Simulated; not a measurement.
**Al2O (Fm-3m): scan of the energy under strain from a Python script**

Aim: a scan of the energy under strain, for Al2O (Fm-3m), run from a script.

Program: an electronic-structure code, driven from Python. Level of theory: DFT PBE, plane waves, PAW. These are calculated values, not measurements.

## (1) The system

Symmetry: Fm-3m, No. 225, cubic system. The conventional cell has a = 5.691 Å, b = 5.691 Å, c = 5.691 Å, α = 90.00°, β = 90.00°, γ = 90.00°. Al (site symmetry -43m) has 4 O at 2.46 Å in its first shell of neighbours. O (site symmetry m-3m) is surrounded by 8 Al at 2.46 Å.

The script holds or builds the structure itself.

## (2) The code

Contents of strain_al2o.py:

```python
"""A biaxial strain scan of Al2O."""

import dft as az
import numpy as np
from tabulate import tabulate

FUNCTIONAL = "pbe"
SIGMA = 0.05
CUTOFF_EV = 520
KGRID = (11, 11, 11)

VECTORS = np.array([
    [0.0, 2.84571, 2.84571],
    [2.84571, 0.0, 2.84571],
    [2.84571, 2.84571, 0.0],
])
SITES = [
    ("Al", (0.25, 0.25, 0.25)),
    ("Al", (0.75, 0.75, 0.75)),
    ("O", (0.0, 0.0, 0.0)),
]


def build(cell):
    crystal = az.Crystal(lattice=az.Lattice.of(cell))
    for symbol, position in SITES:
        crystal = crystal.atom(symbol, position)
    return crystal


def main() -> None:
    # clamped ions: the fractional positions stay as typed
    values = np.linspace(-0.01, 0.01, 7)
    energies = []
    for d in values:
        strain = np.diag([d, d, 0])
        cell = VECTORS @ (np.eye(3) + strain)
        model = (
            build(cell).calculation()
            .functional(FUNCTIONAL)
            .pseudopotentials("paw")
            .occupations(az.OccupationsMethod.FERMI_DIRAC, width=SIGMA)  # smearing steadies the SCF of a metal
            .basis(CUTOFF_EV)
            .kpoints(*KGRID)  # sampling of the Brillouin zone
            .stress()
        )
        summary = model.run().report
        energies.append(summary["free_energy_ev"] / len(SITES))
        s = summary["stress_gpa"]
        print(f"d = {d:+.4f}  stress xx yy zz xy (GPa, compression positive): {s[0][0]:8.3f} {s[1][1]:8.3f} {s[2][2]:8.3f} {s[0][1]:8.3f}")
    energies = np.array(energies)

    print(tabulate(zip(values, 1000 * (energies - energies.min())), headers=["strain", "dE (meV/atom)"], floatfmt=".3f"))
    curvature = 2 * np.polyfit(values, energies, 3)[1]
    volume = abs(np.linalg.det(VECTORS)) / len(SITES)
    print(f"d2E/dd2 over the volume: {curvature / volume * 160.21766:.1f} GPa")


if __name__ == "__main__":
    main()
```

## (3) What the engine is handed

The package turns the script's settings into the engine's input (first run):

```yaml
crystal:
  lattice:
    - [0.0, 2.8172528999999997, 2.84571]
    - [2.8172528999999997, 0.0, 2.84571]
    - [2.8172528999999997, 2.8172528999999997, 0.0]
  atoms:
    - { symbol: Al, position: [0.25, 0.25, 0.25] }
    - { symbol: Al, position: [0.75, 0.75, 0.75] }
    - { symbol: O, position: [0.0, 0.0, 0.0] }
basis:
  ecutwfc: 520.0
kpoints:
  mp_grid:
    grid: [11, 11, 11]
hamiltonian:
  xc: pbe
  pseudopotentials:
    kind: paw
scf:
  occupations:
    method: fermi_dirac
    width: 0.05
output:
  stress: true
```

## (4) The run

Launch:

```bash
python strain_al2o.py
```

Log:

```text
d = -0.0100  stress xx yy zz xy (GPa, compression positive):    0.878    0.878    2.016    0.000
d = -0.0067  stress xx yy zz xy (GPa, compression positive):    0.595    0.595    1.337    0.000
d = -0.0033  stress xx yy zz xy (GPa, compression positive):    0.323    0.323    0.687    0.000
d = +0.0000  stress xx yy zz xy (GPa, compression positive):    0.062    0.062    0.062    0.000
d = +0.0033  stress xx yy zz xy (GPa, compression positive):   -0.185   -0.185   -0.540   -0.000
d = +0.0067  stress xx yy zz xy (GPa, compression positive):   -0.419   -0.419   -1.123    0.000
d = +0.0100  stress xx yy zz xy (GPa, compression positive):   -0.641   -0.641   -1.686    0.000
  strain    dE (meV/atom)
--------  ---------------
  -0.010            0.879
  -0.007            0.413
  -0.003            0.122
   0.000            0.000
   0.003            0.040
   0.007            0.238
   0.010            0.580
d2E/dd2 over the volume: 152.1 GPa
```

It took 21 s on 1 thread of Arm Neoverse V2, shared host; peak memory 0.43 GiB.

## (5) What changed from run to run

The engine's inputs for some of the other runs:

Run 3, against run 1:

```diff
@@ -3,3 +3,3 @@
-    - [0.0, 2.8172528999999997, 2.84571]
-    - [2.8172528999999997, 0.0, 2.84571]
-    - [2.8172528999999997, 2.8172528999999997, 0.0]
+    - [0.0, 2.8362243, 2.84571]
+    - [2.8362243, 0.0, 2.84571]
+    - [2.8362243, 2.8362243, 0.0]
```

Run 4, against run 1:

```diff
@@ -3,3 +3,3 @@
-    - [0.0, 2.8172528999999997, 2.84571]
-    - [2.8172528999999997, 0.0, 2.84571]
-    - [2.8172528999999997, 2.8172528999999997, 0.0]
+    - [0.0, 2.84571, 2.84571]
+    - [2.84571, 0.0, 2.84571]
+    - [2.84571, 2.84571, 0.0]
```

Run 6, against run 1:

```diff
@@ -3,3 +3,3 @@
-    - [0.0, 2.8172528999999997, 2.84571]
-    - [2.8172528999999997, 0.0, 2.84571]
-    - [2.8172528999999997, 2.8172528999999997, 0.0]
+    - [0.0, 2.8646814, 2.84571]
+    - [2.8646814, 0.0, 2.84571]
+    - [2.8646814, 2.8646814, 0.0]
```

## (6) Run by run

One row for each of the 7 runs:

| run | strain | energy from run 4 (meV/atom) | pressure (GPa) | SCF cycles | CPU time (s) |
| --- | --- | --- | --- | --- | --- |
| 1 | -0.010 | 0.88 | 1.26 | 6 | 3.2 |
| 2 | -0.007 | 0.41 | 0.84 | 6 | 3.1 |
| 3 | -0.003 | 0.12 | 0.44 | 6 | 3.2 |
| 4 | 0.000 | 0.00 | 0.06 | 6 | 1.5 |
| 5 | 0.003 | 0.04 | -0.30 | 6 | 3.2 |
| 6 | 0.007 | 0.24 | -0.65 | 6 | 3.2 |
| 7 | 0.010 | 0.58 | -0.99 | 6 | 3.2 |

Energies are free energies F = E - TS of the smeared occupations. 

## (7) Results

| quantity | value |
| --- | --- |
| curvature under the strain | 152.1 GPa |
| runs compared | 7 |
| range of energy | 0.88 meV/atom |
| lowest point, strain | 0.000 |

**Reading.** Against the unstrained cell the energy per atom changes by +0.88 meV at one end of the scan and +0.58 meV at the other, and its second derivative over the volume is 152.1 GPa. What to keep in mind:
- The curvature belongs to this strain pattern and to the cell's stress; it equals a single elastic constant only for simple patterns.
- In a metal a curvature from energy changes of a few meV or less hangs on mesh and smearing, in size and even in sign.
- This cell is a computed structure, which may not be the phase found in nature.
- The ions keep their fractional positions (clamped ions).
